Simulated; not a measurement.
# N₂ on a SrCl₂(111) slab cut from the Fm-3m phase: a probe moved over the surface at fixed height, part 3 of 4

A grid of calculations on N₂ on a SrCl₂(111) slab cut from the Fm-3m phase (6 atoms of substrate and one adsorbate in a 1 × 1 cell), to see where the energy is lowest and how it rises around there.

DFT PBE+D3(BJ), scalar-relativistic, plane waves, PAW.

### Step 9. Point (4/9, 1/9) of the map's two axes

File input.yaml:

```yaml
crystal:
  lattice:
    - [4.9195063098, 0.0, 0.0]
    - [-2.4597531549, 4.2604174384, 0.0]
    - [0.0, 0.0, 24.6067520264]
  atoms:
    - { symbol: Cl, position: [0.0, 0.0, 0.1625570086] }
    - { symbol: Sr, position: [0.6666666667, 0.3333333333, 0.20336654] }
    - { symbol: Cl, position: [0.3333333333, 0.6666666667, 0.2441760714] }
    - { symbol: Cl, position: [0.6666666667, 0.3333333333, 0.3245665311] }
    - { symbol: Sr, position: [0.3333333333, 0.6666666667, 0.3654342782] }
    - { symbol: Cl, position: [0.0, 0.0, 0.4107308439] }
    - { symbol: "N", position: [0.4444444444, 0.1111111111, 0.5489043012] }
    - { symbol: "N", position: [0.4444444444, 0.1111111111, 0.5936074786] }
basis:
  ecutwfc: 420
kpoints:
  mp_grid: { grid: [6, 6, 1] }
hamiltonian:
  xc: pbe
  dispersion: d3bj
scf:
  occupations: { method: gaussian, width: 0.05 }
output:
  forces: true
  eigenvalues: true
  write_density: true
  write_potential: true
  elf: true
  volumetric_format: npy
efield:
  axis: 3
  dipole_correction: true
  ramp_width: 0.04
```

The run is started by

```
> dft run input.yaml --threads 1 --pin off --max-ram 3072MiB --backend cpu --events-out ev --progress --plain --runs-dir out
```

Standard output:

```text
Warning: RAYON_NUM_THREADS=1 ignored (pool sized by the plan → 1); use --threads N
Engine: dft, aarch64-unknown-linux-gnu
Pseudopotentials: kind: paw
Pseudopotential: Cl, paw, valence charge 7, recommended cutoff 420 eV (normal), Cl.paw
Pseudopotential: Sr, paw, valence charge 10, recommended cutoff 420 eV (normal), Sr.paw
Pseudopotential: N, paw, valence charge 5, recommended cutoff 420 eV (normal), N.paw
Functional definition: PBE
  parameter kappa = 0.804
  parameter beta = 0.06672455060314922
  exchange = pbe_x(kappa = kappa, mu = beta*pi^2/3)
  correlation = pbe_c(beta = beta)
Crystal: 8 atoms, lattice volume = 515.737 Å³
Basis set: ecut = 420 eV, 10121 PW (Γ), exchange–correlation on 72×72×360 points (8 copies of the dense FFT grid, shifted against one another)
Bands: 37, of which v1, the nominal top of the filled ones, is band 29 counted from 1 (28 counted from 0)
Symmetry: 1 space group operations
Space group: P1 (ITA 1), of the structure as read, at distance tolerance 8.0e-5 Å
k-points: 20 of 36 (time reversal used)
Non-local potential: Cl, projectors of the file, l = 0: 2, l = 1: 2, l = 2: 2
Non-local potential: Sr, projectors of the file, l = 0: 3, l = 1: 2, l = 2: 2
Non-local potential: N, projectors of the file, l = 0: 2, l = 1: 2, l = 2: 1
PAW form: soft (Blöchl's): semilocal exchange-correlation on the pseudo side does not see the compensation charge
PAW one-centre angular grid: Cl, 110 points (default); XC on 64 Gauss nodes
PAW one-centre angular grid: Sr, 110 points (default); XC on 64 Gauss nodes
PAW one-centre angular grid: N, 110 points (default); XC on 64 Gauss nodes
Initial density: superposition of atomic densities (neutral atoms: chi_scale 0, normalization atom), corrected by the library's trained network
Initial wavefunctions: pseudopotential atomic-orbital guess
Functional: x = pbe(κ = 0.804, μ = 0.2195149727645171), c = pbe(β = 0.06672455060314922)
SCF iter   1: F=—  HF=-12190.099383 eV  |F-HF|=—  |Δ(HF+E_count)|=         —  Δρ=2.04e-3  dr2=3.28e-2  ethr=1.77e-3  p=-0.117 e·Å  D=-4.10e-2 V/Å  ΔV_dip=1.01 eV  dr2_dipole=3.23e-3  V_vac-E_F(+/−)=5.28/4.26 eV  ⟨swp⟩=14.8  Hψ=5483  notcnv=0
efield: sawtooth ramp at fractional position 0.8581 (placed from the atoms, in the widest stretch of the axis that holds none; the zero of the levels goes with the place), width 0.0400; the density the first Hamiltonian is built on has a dipole p = -0.117 e·Å; the dipole correction subtracts the counter field D = -4.10e-2 V/Å, which shifts the + side's vacuum level by +1.01 eV against the − side's; the planar-averaged density in the ramp window peaks in size at 4.7e-5 e/Å³
preconditioner: auto → Resta (q_TF=auto, 1.896 Å⁻¹)  ε∞=1.8  [insulator: Δε(μ)=5.166 eV  Ē_g=12.828 eV  σ=0.050 eV  W_gap=1.00  n_scr=68 (ndim 8)  ℏωp=11.8 eV  f_vac=0.575  D(μ)=0.00/eV (n_scr^D=0)  ε∞_Penn≈1.8  vacuum switching on, ρ_ref=1.2e-2 e/Å³]
SCF iter   2: F=—  HF=-12190.102795 eV  |F-HF|=—  |Δ(HF+E_count)|=   3.41e-3  Δρ=8.81e-4  dr2=5.95e-3  ethr=5.65e-5  p=-0.072 e·Å  D=-2.51e-2 V/Å  ΔV_dip=0.62 eV  dr2_dipole=3.36e-4  V_vac-E_F(+/−)=4.94/4.32 eV  ⟨swp⟩=3.1  Hψ=1647  notcnv=0  defer=19
SCF iter   3: F=—  HF=-12190.103339 eV  |F-HF|=—  |Δ(HF+E_count)|=   5.44e-4  Δρ=2.70e-4  dr2=4.25e-4  ethr=1.03e-5  p=-0.048 e·Å  D=-1.70e-2 V/Å  ΔV_dip=0.42 eV  dr2_dipole=5.07e-5  V_vac-E_F(+/−)=4.85/4.43 eV  ⟨swp⟩=3.1  Hψ=1181  notcnv=0  defer=19
SCF iter   4: F=—  HF=-12190.103369 eV  |F-HF|=—  |Δ(HF+E_count)|=   2.99e-5  Δρ=9.61e-5  dr2=6.83e-5  ethr=7.32e-7  p=-0.039 e·Å  D=-1.37e-2 V/Å  ΔV_dip=0.34 eV  dr2_dipole=8.50e-6  V_vac-E_F(+/−)=4.82/4.49 eV  ⟨swp⟩=2.0  Hψ=1440  notcnv=0  defer=25
SCF iter   5: F=—  HF=-12190.103255 eV  |F-HF|=—  |Δ(HF+E_count)|=   1.14e-4  Δρ=8.43e-5  dr2=3.82e-5  ethr=1.18e-7  p=-0.041 e·Å  D=-1.44e-2 V/Å  ΔV_dip=0.35 eV  dr2_dipole=8.04e-7  V_vac-E_F(+/−)=4.83/4.48 eV  ⟨swp⟩=2.0  Hψ=1246  notcnv=0  defer=25
SCF iter   6: F=—  HF=-12190.103249 eV  |F-HF|=—  |Δ(HF+E_count)|=   6.47e-6  Δρ=1.78e-5  dr2=1.27e-6  ethr=6.59e-8  p=-0.040 e·Å  D=-1.42e-2 V/Å  ΔV_dip=0.35 eV  dr2_dipole=8.40e-9  V_vac-E_F(+/−)=4.83/4.48 eV  ⟨swp⟩=2.0  Hψ=1006  notcnv=0  defer=25
SCF iter   7: F=-12190.103250 eV  HF=-12190.103250 eV  |F-HF|=1.60e-7  |Δ(HF+E_count)|=   7.61e-7  Δρ=5.36e-6  dr2=8.07e-8  ethr=1.72e-10  p=-0.041 e·Å  D=-1.42e-2 V/Å  ΔV_dip=0.35 eV  dr2_dipole=6.80e-9  V_vac-E_F(+/−)=4.83/4.48 eV  ⟨swp⟩=20.6  Hψ=7260  notcnv=0
SCF 1 converged in 7 iterations: F = -12190.103250 eV  dr2 = 8.07e-8
WARN: The output density's exchange-correlation potential varies sharply where the density is thin. Do not read a vacuum level from v_tot or v_xc, or from such a field of the output density. On a cell that repeats whose density bears no net charge and no dipole along the vacuum's axis use v_es (v_loc + v_h of the components); under efield.dipole_correction with no amplitude use v_es + v_field, which holds any external_charges[].barrier, or the levels of the report's work_function block, which leave it out; under a non-zero efield.amplitude the vacuum is tilted and has no level; on a cell that repeats and bears such a dipole with no correction it is tilted too, and efield.dipole_correction with no amplitude gives each side of its ramp a level where efield: is served; in a cell that repeats whose density bears a net charge (total_charge, or a fill off its count) it is curved and has none; of a slab under crystal.periodic whose density bears no net charge use v_es, which has a level on each side, short of where the two are joined; of another it falls or rises all the way out and has none; of a slab beside external_charges read slab_vacuum_level instead, which it has where they leave it neutral. The grid or the basis barely resolves most such structure, and the values can differ between equally converged runs; as a rule a tighter scf.convergence.dr2_threshold does not remove it. Where the density itself ripples (under the LDA too) a higher basis.ecutwfc lessens it. The files hold the spikes' plane waves up to the density's cutoff. Files: v_tot_of_output_density and the like, and their columns of v_z.tsv (output.write_potential); v_xc_of_output_density and the like, and their columns of v_comp_z.tsv (output.write_potential_components). Measured: with its Gaussian average of σ = 0.25 Å subtracted twice, the exchange-correlation potential is over 0.1 eV at 3879 of the grid points where the equally averaged density (valence and model cores) is under 1e-3 e/Å³, and 1.80 eV at the most among them, at an averaged density of 4.3e-4 e/Å³. The input density's (outcome.potential() and, of a run that writes arrays, v_tot and v_xc) is over 0.1 eV, so measured, at 3868 points of its own thin density, 1.78 eV at the most. See output.write_potential in the manual, Limitations
SCF converged after 7 iterations
Free energy (F): -12190.103250 eV
Harris-Foulkes:  -12190.103250 eV  (|F-HF|=1.60e-7)
Internal energy: -12190.103250 eV  (E = F + TS)
E sigma→0 (E₀):  -12190.103250 eV
Fermi energy:    -0.912865 eV
Dipole field:    D = -0.014283 V/Å  (p = -0.040708 e·Å, saw-weighted, corrected)
Work function:   Φ+ = 4.8303 eV   Φ− = 4.4788 eV
Levels:          The Fermi level and band energies are counted from a zero that moves with the ramp; work functions are not
--- Per-component energies (eV) ---
  E_band       = -710.005366
  E_kinetic    = 1384.738634
  E_local      = -21109.463770  (includes V_loc(G=0)·N_el)
  E_nonlocal   = 613.384288
  E_hartree    = 9734.740766
  E_xc         = -891.829458
  E_vxc        = -959.660309  (∫ρ·V_xc dr)
  E_paw        = -8281.339134  (= ΣΔE_a)
  E_vpaw       = -107.605900  (= ΣTr[D̂ρ^β])
  E_aug_tail   = 0.000535  (compensation charges beyond the density's cutoff)
  E_efield     = 0.000291  (sawtooth field / dipole correction)
  E_vefield    = -0.889992  (∫n·V_field dr)
  E_ewald      = 6360.696617
  E_disp       = -1.032018  (pairwise vdW)
  E_smearing   = -0.000000  (= −TS)
  E_closure    = -0.000000  (closes the sum)
  Σ components = -12190.103250   (vs F -12190.103250, Δ=0.00e0)
--- Forces (eV/Å), atoms counted from 1 ---
  atom   1  Cl    -0.00000190     0.00000199    -0.22498574
  atom   2  Sr    -0.00000141     0.00001871     0.19270876
  atom   3  Cl    -0.00004034     0.00002098     0.03081833
  atom   4  Cl    -0.00061113     0.00014895    -0.00320442
  atom   5  Sr     0.00092568     0.00477404     0.01642947
  atom   6  Cl    -0.01222543    -0.00379846     0.02040237
  atom   7  N      0.02185232    -0.00212820    -0.34747744
  atom   8  N     -0.00988899     0.00096402     0.31535883
  max |Σ_I F_I| component: 5.01e-5 eV/Å
--- Band table (eV; the first three rows and the last of 20) ---
  k-point 0: bands = ["-36.3018", "-36.2711", "-24.4966", "-18.5084", "-18.3441", "-18.2687", "-18.2687", "-18.2316", "-18.2314", "-16.3646", "-16.1035", "-15.6390", "-15.4873", "-9.8114", "-7.8800", "-7.8736", "-6.5861", "-5.2196", "-5.2193", "-5.1425", "-4.7931", "-4.7922", "-4.5313", "-3.9057", "-3.9047", "-3.9006", "-3.6499", "-3.6374", "-3.6349", "1.8185", "1.8294", "1.8441", "2.4467", "2.9493", "2.9509", "3.2097", "3.2955"]
  k-point 1: bands = ["-36.3013", "-36.2706", "-24.4962", "-18.4980", "-18.3637", "-18.3101", "-18.2809", "-18.2730", "-18.2354", "-16.2665", "-16.0338", "-15.6711", "-15.5036", "-9.8079", "-7.8978", "-7.8778", "-6.5735", "-5.2622", "-5.1904", "-5.1545", "-4.7536", "-4.7039", "-4.6277", "-4.0416", "-3.9687", "-3.8288", "-3.6563", "-3.6407", "-3.5403", "1.7361", "1.8228", "2.2046", "2.6464", "3.0270", "3.1118", "3.1194", "3.4455"]
  k-point 2: bands = ["-36.3002", "-36.2696", "-24.4953", "-18.5094", "-18.4431", "-18.3554", "-18.3153", "-18.2815", "-18.2431", "-16.1131", "-15.9636", "-15.6825", "-15.4989", "-9.8009", "-7.9331", "-7.8860", "-6.5495", "-5.5330", "-5.1529", "-5.1283", "-4.7985", "-4.6061", "-4.5104", "-4.0862", "-4.0733", "-3.7360", "-3.7265", "-3.6272", "-3.3957", "1.6013", "1.7977", "2.6163", "2.9249", "3.1125", "3.2092", "3.4545", "3.8332"]
  k-point 19: bands = ["-36.2996", "-36.2691", "-24.4949", "-18.5419", "-18.4800", "-18.3492", "-18.3257", "-18.2857", "-18.2467", "-16.0655", "-15.9714", "-15.6476", "-15.4732", "-9.7975", "-7.9474", "-7.8932", "-6.5386", "-5.7042", "-5.1221", "-5.0954", "-4.9080", "-4.5459", "-4.4009", "-4.1100", "-3.9223", "-3.8476", "-3.8044", "-3.5244", "-3.3695", "1.5594", "1.7798", "2.5074", "3.0582", "3.2483", "3.5398", "3.5856", "3.9767"]
```

It took 40 s on 1 thread of Arm Neoverse V2, shared host; peak memory 0.68 GiB.

Read from this run: gap on the mesh 4.91 eV; ionisation potential 7.29 eV (top face), 6.93 eV (bottom face); electron affinity 2.37 eV (top face), 2.02 eV (bottom face); dipole along +c -0.041 e·Å per cell.

Plane-averaged electrostatic potential energy of an electron across the slab, counted from the valence-band top:

z (Å), V (eV) and a bar:
```
     0.00       6.93 #############################
     0.55       6.93 #############################
     0.82       6.93 #############################
     1.37       6.93 #############################
     1.64       6.92 #############################
     2.19       6.85 #############################
     2.46       6.74 #############################
     3.01       5.90 ###########################
     3.28       4.41 ########################
     3.83      -0.36 ##############
     4.10      -1.79 ###########
     4.65      -5.41 ####
     4.92      -7.13 
     5.47      -4.48 ######
     5.74      -2.48 ##########
     6.29       0.58 ################
     6.56       3.02 #####################
     7.11       5.19 ##########################
     7.66       1.00 #################
     7.93      -0.95 #############
     8.48      -4.01 ######
     8.75      -6.19 ##
     9.30      -5.12 ####
     9.57      -2.67 #########
    10.12      -0.67 #############
    10.39       0.96 #################
    10.94       5.59 ##########################
    11.21       6.58 #############################
    11.76       7.15 ##############################
    12.03       7.19 ##############################
    12.58       6.93 #############################
    12.85       6.27 ############################
    13.40       2.80 #####################
    13.94       3.93 #######################
    14.22       3.76 #######################
    14.76       3.00 #####################
    15.04       4.84 #########################
    15.58       6.99 #############################
    15.86       7.18 ##############################
    16.40       7.27 ##############################
    16.68       7.28 ##############################
    17.22       7.29 ##############################
    17.50       7.29 ##############################
    18.04       7.29 ##############################
    18.32       7.29 ##############################
    18.87       7.29 ##############################
    19.14       7.29 ##############################
    19.69       7.29 ##############################
    19.96       7.29 ##############################
    20.51       7.29 ##############################
```

Density in a lattice plane of the grid's cell (edges 4.92 and 24.61 Å, at 0.333 of the third edge), which holds Sr and Cl.

Ten even steps from ' ' (0.00 e/Å³) to '@' (1.64 e/Å³):
```
            
            
            
            
            
            
            
      ..    
      ..    
            
            
            
      --@@--
      --@@--
        ..  
      ##@@##
            
            
            
            
```
Columns run along the first of these edges and rows up along the second, over one cell in 6 and 20 even steps from the bottom left corner. Atoms in the plane (fractional): Sr at (0.67, 0.20), Cl at (0.67, 0.32).

ELF in the same plane.

Ten even steps from '0' (0.00) to '9' (0.85):
```
000000
000000
000000
000000
000000
000000
002651
003872
003761
000540
352000
231010
000999
001999
262030
000909
363040
121000
000000
000000
```
Columns run along the first of these edges and rows up along the second, over one cell in 6 and 20 even steps from the bottom left corner. Atoms in the plane (fractional): Sr at (0.67, 0.20), Cl at (0.67, 0.32).

Both are smooth fields of the valence electrons: close to the nuclei they are not physical.

The highest ELF values outside the cores: 0.97 beside N, off the lines to its neighbours, 0.8 Å from N; 0.89 in the shell around Cl, 0.8 Å from Cl; 0.85 on the N–N line, 0.5 Å from N.

(Part 3 of 4 ends here.)
